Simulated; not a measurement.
**Molecular dynamics of Si17O32**

Input:

```yaml
accuracy: low
crystal:
  lattice:
    - [-5.052, -8.750321, 0.0]
    - [7.578, -4.37516, 0.0]
    - [0.0, 0.0, 8.27]
  atoms:
    - { symbol: Si, position: [0.46810588, 0.32197726, 0.4598921] }
    - { symbol: Si, position: [0.54083535, 0.65705725, 0.9430094] }
    - { symbol: Si, position: [0.46192887, 0.33140742, 0.07843011] }
    - { symbol: Si, position: [0.53659173, 0.65433439, 0.56209721] }
    - { symbol: O, position: [0.42904784, 0.30177691, 0.26389948] }
    - { symbol: O, position: [0.54293142, 0.6159694, 0.7529604] }
    - { symbol: O, position: [0.58009807, 0.21900915, 0.01569892] }
    - { symbol: O, position: [0.67944028, 0.71701699, 0.50431633] }
    - { symbol: O, position: [0.50089422, 0.50713604, 0.04538095] }
    - { symbol: O, position: [0.57977664, 0.17178625, 0.46345704] }
    - { symbol: O, position: [0.68819745, 0.70886542, -0.00286317] }
    - { symbol: O, position: [0.50315527, 0.50572913, 0.45296489] }
    - { symbol: Si, position: [0.28422275, 0.81650849, 0.4464051] }
    - { symbol: Si, position: [0.21024714, 0.16964412, 0.94036228] }
    - { symbol: Si, position: [0.29565061, 0.83551491, 0.06169055] }
    - { symbol: Si, position: [0.18849131, 0.14262938, 0.56515345] }
    - { symbol: O, position: [0.30868216, 0.84082389, 0.25582033] }
    - { symbol: O, position: [0.15559689, 0.16840277, 0.75557026] }
    - { symbol: O, position: [0.43716736, 0.79343604, -0.01809058] }
    - { symbol: O, position: [0.31845313, 0.24510284, 0.52295517] }
    - { symbol: O, position: [0.25151437, 0.00184644, -0.00113069] }
    - { symbol: O, position: [0.42441099, 0.78464247, 0.53362076] }
    - { symbol: O, position: [0.33220208, 0.29268125, -0.03698819] }
    - { symbol: O, position: [0.21507078, -0.03412143, 0.52505313] }
    - { symbol: Si, position: [-0.03491482, 0.34612462, 0.43487802] }
    - { symbol: Si, position: [0.04101587, 0.68088442, 0.93487755] }
    - { symbol: Si, position: [-0.02512041, 0.35641346, 0.06663282] }
    - { symbol: Si, position: [0.03822186, 0.66084064, 0.56029529] }
    - { symbol: O, position: [-0.02722298, 0.41342612, 0.25295636] }
    - { symbol: O, position: [0.03909831, 0.72364826, 0.74439854] }
    - { symbol: O, position: [0.08764166, 0.22617412, 0.05092859] }
    - { symbol: O, position: [0.18369137, 0.67454482, 0.47820355] }
    - { symbol: O, position: [0.00512677, 0.50159748, -0.04774918] }
    - { symbol: O, position: [0.064544, 0.20268462, 0.45933565] }
    - { symbol: O, position: [0.1871801, 0.70830848, 0.0092658] }
    - { symbol: O, position: [-0.00139213, 0.48139305, 0.5615844] }
    - { symbol: Si, position: [0.78875939, 0.83508742, 0.43772669] }
    - { symbol: Si, position: [0.72238902, 0.17702361, 0.93695535] }
    - { symbol: Si, position: [0.78561772, 0.84273341, 0.05983099] }
    - { symbol: Si, position: [0.72403795, 0.1624232, 0.55238443] }
    - { symbol: O, position: [0.76277807, 0.87616137, 0.24991097] }
    - { symbol: O, position: [0.71279518, 0.20852866, 0.74318245] }
    - { symbol: O, position: [0.93698812, 0.78926364, 0.02994575] }
    - { symbol: O, position: [0.81576226, 0.28723861, 0.4635662] }
    - { symbol: O, position: [0.75704898, -0.0008656, -0.03810999] }
    - { symbol: O, position: [0.93421299, 0.76026187, 0.4551791] }
    - { symbol: O, position: [0.83281598, 0.28606868, 0.01696495] }
    - { symbol: O, position: [0.78365301, -0.00816464, 0.54217696] }
    - { symbol: Si, position: [0.45504565, 0.20511203, 0.71291364] }
basis:
  ecutwfc: 420.0
kpoints:
  mp_grid: { grid: [1, 1, 1] }
hamiltonian:
  xc: pbesol
  pseudopotentials: { kind: paw, paw: { folder: soft_1 } }
scf:
  occupations: { method: fermi_dirac, width: 0.05 }
  lower_state_search: "off"
md:
  timestep: 1
  n_steps: 280
  ensemble: nve
  temperature: 2400.0
  initial_velocities: maxwell_boltzmann
  seed: 64553
```

Command:

```bash
$ dft run input.yaml --threads 2 --pin off --max-ram 5120MiB --backend cpu --events-out ev --progress --plain --runs-dir out
```

It starts from a relaxed structure.

Output, in part (step lines):

```
md step     0: t =     0.00 fs  T =  2400.0 K  F+E_penalty+E_count = -28562.09538236 eV  E_kin = 14.890752 eV  conserved = -28547.20463048 eV  (13 SCF iters)
md step     1: t =     1.00 fs  T =  2361.8 K  F+E_penalty+E_count = -28561.85732117 eV  E_kin = 14.654045 eV  conserved = -28547.20327614 eV  (9 SCF iters)
md step     2: t =     2.00 fs  T =  2252.2 K  F+E_penalty+E_count = -28561.17143952 eV  E_kin = 13.973517 eV  conserved = -28547.19792240 eV  (9 SCF iters)
md step     3: t =     3.00 fs  T =  2085.4 K  F+E_penalty+E_count = -28560.12737860 eV  E_kin = 12.938685 eV  conserved = -28547.18869396 eV  (9 SCF iters)
md step     4: t =     4.00 fs  T =  1885.5 K  F+E_penalty+E_count = -28558.87522511 eV  E_kin = 11.698497 eV  conserved = -28547.17672765 eV  (9 SCF iters)
md step     5: t =     5.00 fs  T =  1682.8 K  F+E_penalty+E_count = -28557.60532953 eV  E_kin = 10.440658 eV  conserved = -28547.16467161 eV  (6 SCF iters)
md step     6: t =     6.00 fs  T =  1507.0 K  F+E_penalty+E_count = -28556.50638516 eV  E_kin = 9.350291 eV  conserved = -28547.15609432 eV  (4 SCF iters)
md step     7: t =     7.00 fs  T =  1379.3 K  F+E_penalty+E_count = -28555.71168703 eV  E_kin = 8.558107 eV  conserved = -28547.15357975 eV  (4 SCF iters)
[... lines left out ...]
```

The steps, from the saved trajectory:

```csv
time (fs),T (K),potential energy less start (eV),conserved less start (meV/atom)
0,2400,0.000,0.00
9,1279,6.994,0.83
18,1099,8.106,0.71
27,988,8.791,0.67
36,928,9.167,0.71
45,1218,7.362,0.57
54,1233,7.275,0.66
63,1182,7.591,0.65
72,1111,8.032,0.69
81,1381,6.346,0.54
90,1269,7.053,0.70
99,1303,6.840,0.65
108,1269,7.048,0.63
117,1155,7.756,0.68
126,1237,7.250,0.65
135,1374,6.395,0.60
144,1221,7.352,0.72
153,1267,7.057,0.54
162,1198,7.491,0.64
171,1312,6.776,0.56
180,1028,8.547,0.68
189,1261,7.089,0.49
198,1183,7.582,0.64
207,1232,7.278,0.59
216,1160,7.728,0.67
225,1126,7.941,0.68
234,1246,7.191,0.58
243,1376,6.378,0.53
252,1307,6.812,0.63
261,1296,6.882,0.63
270,1287,6.933,0.55
279,1164,7.703,0.65
```

All steps were run. The conserved energy stayed within 1.1 meV per atom of its start (net change 0.65 meV per atom), so the integration is sound. Over the second half the temperature averaged 0.51 of the 2400 K drawn at the start: a run that starts near a minimum puts about half its kinetic energy into the potential. A run of 0.28 ps of so small a system gives no equilibrium averages. Limits of this set-up: coarse k mesh, PAW files made for another functional, a small cell, in which the defect meets its images, low accuracy level.

Mean squared displacements from the first frame to the last, about the centre of mass: Si 0.08 Å², O 0.49 Å².

Last frame:

```xyz
49
Lattice="-5.0520 -8.7503 0.0000 7.5780 -4.3752 0.0000 0.0000 0.0000 8.2700" Properties=species:S:1:pos:R:3
Si 0.194 -5.568 3.757
Si 2.390 -7.601 7.952
Si 0.130 -5.718 0.646
Si 2.394 -7.494 4.691
O -0.204 -5.327 2.171
O 2.317 -7.510 6.296
O -1.006 -6.548 -0.100
O 2.186 -9.150 4.441
O 1.160 -7.157 0.526
O -2.315 -5.635 3.930
O 2.903 -8.994 0.001
O 1.401 -6.586 3.873
Si 4.812 -6.153 3.628
Si 0.270 -2.808 7.763
Si 4.940 -5.991 0.568
Si 0.227 -2.545 4.700
O 5.061 -5.942 2.087
O 0.604 -2.257 6.258
O 3.567 -6.574 0.029
O 0.743 -4.007 4.207
O -1.333 -2.440 0.054
O 3.856 -7.300 4.145
O 0.596 -4.272 0.073
O -1.398 -2.389 4.592
Si 2.544 -1.074 3.543
Si 4.959 -2.980 7.848
Si 2.731 -1.176 0.558
Si 4.601 -3.099 4.663
O 2.695 -0.334 1.994
O 4.300 -2.940 6.340
O 1.292 -1.848 0.313
O 4.659 -4.641 4.073
O 3.953 -2.301 0.739
O 0.940 -1.430 3.736
O 5.279 -4.534 0.174
O 3.636 -2.158 3.858
Si 2.382 -10.562 3.717
Si -2.341 -7.292 7.738
Si 2.634 -10.470 0.443
Si -2.649 -7.099 4.428
O 2.249 -10.524 2.067
O -2.532 -6.803 6.065
O 1.275 -10.893 -0.456
O -1.778 -8.363 4.404
O -3.576 -6.837 0.202
O 1.112 -11.411 4.280
O -2.118 -8.852 -0.721
O -4.105 -7.410 3.746
Si -1.074 -5.195 5.372
```

Run time: 18 min on 2 threads of Arm Neoverse V1, on a shared host, peak memory 0.77 GiB.
